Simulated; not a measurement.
## Molecular dynamics of Rb6Zn6F17, charge +1

input.yaml

```yaml
crystal:
  lattice:
    - [6.005756, 0.0, 0.0]
    - [-3.002878, 5.201137, 0.0]
    - [0.0, 0.0, 14.702385]
  atoms:
    - { symbol: Rb, position: [0.6666667, 0.3333333, 0.9038059] }
    - { symbol: Rb, position: [0.3333333, 0.6666667, 0.4038059] }
    - { symbol: Rb, position: [0.3333333, 0.6666667, 0.0961941] }
    - { symbol: Rb, position: [0.6666667, 0.3333333, 0.5961941] }
    - { symbol: Rb, position: [0.0, 0.0, 0.25] }
    - { symbol: Rb, position: [0.0, 0.0, 0.75] }
    - { symbol: Zn, position: [0.6666667, 0.3333333, 0.1534989] }
    - { symbol: Zn, position: [0.3333333, 0.6666667, 0.6534989] }
    - { symbol: Zn, position: [0.3333333, 0.6666667, 0.8465011] }
    - { symbol: Zn, position: [0.6666667, 0.3333333, 0.3465011] }
    - { symbol: Zn, position: [0.0, 0.0, 0.0] }
    - { symbol: Zn, position: [0.0, 0.0, 0.5] }
    - { symbol: F, position: [0.1654898, 0.3309797, 0.920004] }
    - { symbol: F, position: [0.6690203, 0.8345102, 0.920004] }
    - { symbol: F, position: [0.1654898, 0.8345102, 0.920004] }
    - { symbol: F, position: [0.8345102, 0.1654898, 0.420004] }
    - { symbol: F, position: [0.3309797, 0.1654898, 0.079996] }
    - { symbol: F, position: [0.8345102, 0.6690203, 0.420004] }
    - { symbol: F, position: [0.3309797, 0.1654898, 0.420004] }
    - { symbol: F, position: [0.1654898, 0.3309797, 0.579996] }
    - { symbol: F, position: [0.1654898, 0.8345102, 0.579996] }
    - { symbol: F, position: [0.8345102, 0.1654898, 0.079996] }
    - { symbol: F, position: [0.8345102, 0.6690203, 0.079996] }
    - { symbol: F, position: [0.6690203, 0.8345102, 0.579996] }
    - { symbol: F, position: [0.0324331, 0.5162166, 0.75] }
    - { symbol: F, position: [0.5162165, 0.0324331, 0.25] }
    - { symbol: F, position: [0.4837834, 0.5162166, 0.75] }
    - { symbol: F, position: [0.4837834, 0.9675669, 0.75] }
    - { symbol: F, position: [0.9675669, 0.4837834, 0.25] }
total_charge: 1
basis:
  ecutwfc: 420.0
kpoints:
  mp_grid: { grid: [2, 2, 1] }
hamiltonian:
  xc: lda
scf:
  occupations: { method: fermi_dirac, width: 0.05 }
  lower_state_search: "off"
md:
  timestep: 2
  n_steps: 80
  ensemble: nvt_langevin
  temperature: 1500.0
  initial_velocities: maxwell_boltzmann
  seed: 792533
  friction: 0.01
```

Command:

```bash
$ dft run input.yaml --threads 2 --pin off --max-ram 5120MiB --backend cpu --events-out ev --progress --plain --runs-dir out
```

It starts from an unrelaxed structure (largest force component 1.75 eV/Å).

Output, in part (step lines):

```
md step     0: t =     0.00 fs  T =  1448.3 K  F+E_penalty+E_count = -52024.88905584 eV  E_kin = 5.428920 eV  (12 SCF iters)
md step     1: t =     2.00 fs  T =  1362.0 K  F+E_penalty+E_count = -52024.72403623 eV  E_kin = 5.105694 eV  (9 SCF iters)
md step     2: t =     4.00 fs  T =  1417.2 K  F+E_penalty+E_count = -52024.55827632 eV  E_kin = 5.312546 eV  (9 SCF iters)
md step     3: t =     6.00 fs  T =  1364.3 K  F+E_penalty+E_count = -52024.39125450 eV  E_kin = 5.114165 eV  (9 SCF iters)
md step     4: t =     8.00 fs  T =  1337.7 K  F+E_penalty+E_count = -52024.20776946 eV  E_kin = 5.014541 eV  (9 SCF iters)
md step     5: t =    10.00 fs  T =  1285.1 K  F+E_penalty+E_count = -52024.01076908 eV  E_kin = 4.817409 eV  (8 SCF iters)
md step     6: t =    12.00 fs  T =  1158.6 K  F+E_penalty+E_count = -52023.81836756 eV  E_kin = 4.343243 eV  (7 SCF iters)
md step     7: t =    14.00 fs  T =  1132.3 K  F+E_penalty+E_count = -52023.64434500 eV  E_kin = 4.244510 eV  (7 SCF iters)
[... lines left out ...]
md step    80: t =   160.00 fs  T =  1231.2 K  F+E_penalty+E_count = -52022.76886178 eV  E_kin = 4.615324 eV  (9 SCF iters)
```

The steps, from the saved trajectory:

```tsv
time (fs)	T (K)	potential energy less start (eV)
0.0	1448	0.000
4.0	1417	0.331
8.0	1338	0.681
12.0	1159	1.071
16.0	1023	1.394
20.0	914	1.615
24.0	863	1.708
28.0	769	1.693
32.0	846	1.639
36.0	920	1.638
40.0	974	1.757
44.0	959	1.957
48.0	1152	2.054
52.0	1273	2.033
56.0	1203	2.108
60.0	1221	2.199
64.0	1258	2.266
68.0	1238	2.360
72.0	1245	2.425
76.0	1100	2.343
80.0	1211	2.242
84.0	1153	2.350
88.0	987	2.483
92.0	978	2.553
96.0	966	2.517
100.0	1078	2.393
104.0	1226	2.210
108.0	1380	2.048
112.0	1308	1.957
116.0	1280	1.913
120.0	1295	1.889
124.0	1401	1.843
128.0	1376	1.782
132.0	1380	1.726
136.0	1408	1.657
140.0	1347	1.619
144.0	1277	1.612
148.0	1308	1.710
152.0	1269	1.894
156.0	1139	2.050
160.0	1231	2.120
```

All steps were run. The mean temperature of the second half is 18 % below the set value. A run of 0.16 ps of so small a system gives no equilibrium averages. Limits of this set-up: coarse k mesh, charged cell in a uniform background, uncorrected.

Mean squared displacements from the first frame to the last, about the centre of mass: Rb 0.18 Å², Zn 0.07 Å², F 0.15 Å².

Last frame:

```xyz
29
Lattice="6.0058 0.0000 0.0000 -3.0029 5.2011 0.0000 0.0000 0.0000 14.7024" Properties=species:S:1:pos:R:3
Rb 3.391 1.811 13.525
Rb -0.184 3.491 6.412
Rb 0.240 3.770 0.934
Rb 2.916 1.855 8.842
Rb 0.021 -0.007 3.355
Rb 0.360 0.424 11.093
Zn 3.217 2.075 2.028
Zn 0.118 3.380 9.674
Zn 0.159 3.678 12.304
Zn 3.445 1.762 5.335
Zn 0.215 -0.087 -0.183
Zn -0.042 0.017 7.339
F 0.390 1.570 13.666
F 1.513 4.125 13.462
F -1.259 4.170 13.522
F 5.090 0.859 5.873
F 1.725 1.212 0.842
F 3.220 3.549 6.000
F 1.999 1.210 6.390
F -0.224 1.863 8.377
F -1.974 4.335 8.492
F 4.503 1.054 0.941
F 3.478 3.903 1.019
F 1.518 4.043 8.445
F -1.179 2.602 11.079
F 3.022 0.440 3.642
F 1.652 2.691 10.874
F 0.443 5.000 11.013
F 4.272 2.955 3.343
```

Time of the run: 11 min on 2 CPU threads of a shared host.
